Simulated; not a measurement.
# Ge2W: the cost of one run

Computed with an electronic-structure code (DFT PBE, scalar-relativistic, plane waves, PAW, unless a step's input says otherwise).

2 further runs of the same task are left out: 1 that didn't finish, 1 set aside as unsound or not needed.

## Step 1: The starting structure

Symmetry: I4/mmm, No. 139, tetragonal system. Conventional cell: a = 3.343 Å, b = 3.343 Å, c = 8.288 Å, α = 90.00°, β = 90.00°, γ = 90.00°. Ge (site symmetry 4mm) has 5 Ge at 2.69 to 2.77 Å and 5 W at 2.72 to 2.80 Å as nearest neighbours. Around W (site symmetry 4/mmm) lie 10 Ge at 2.72 to 2.80 Å.

Structure file:

```
Ge W
1.0
    -1.67172    1.67172    4.14395
     1.67172   -1.67172    4.14395
     1.67172    1.67172   -4.14395
Ge W
2 1
Direct
  0.33759 0.33759 0.00000
  0.66241 0.66241 0.00000
  0.00000 0.00000 0.00000
```

At a tolerance of 0.05 Å it has space group I4/mmm (No. 139); it has 15.44 Å³/atom, an uncorrected energy of +0.07 eV/atom over the elements and, on its mesh, gap none (metal).

## Step 2: Point at V/V0 = 0.97

Contents of input.yaml:

```yaml
crystal:
  lattice:
    - [-1.6548330854, 1.6548330854, 4.1020854857]
    - [1.6548330854, -1.6548330854, 4.1020854857]
    - [1.6548330854, 1.6548330854, -4.1020854857]
  atoms:
    - { symbol: Ge, position: [0.3375910821, 0.3375910821, 0.0] }
    - { symbol: Ge, position: [0.6624089179, 0.6624089179, 0.0] }
    - { symbol: W, position: [0.0, 0.0, 0.0] }
basis:
  ecutwfc: 420
kpoints:
  mp_grid: { grid: [20, 20, 20] }
hamiltonian:
  xc: pbe
scf:
  occupations: { method: gaussian, width: 0.1 }
output:
  forces: true
  stress: true
  eigenvalues: true
relax:
  adjacent_minimum: "off"
  f_tol: 0.01
  max_steps: 30
  cell: { stress_tol: 0.1, fix: [volume] }
```

The run is started by

```bash
dft run input.yaml --threads 1 --pin off --max-ram 2560MiB --backend cpu --events-out ev --progress --plain --runs-dir out
```

Q: Estimate wall time and peak memory on 1 thread of Arm Neoverse V2, shared host.

About 2.6 min, with a peak of 0.83 GiB.
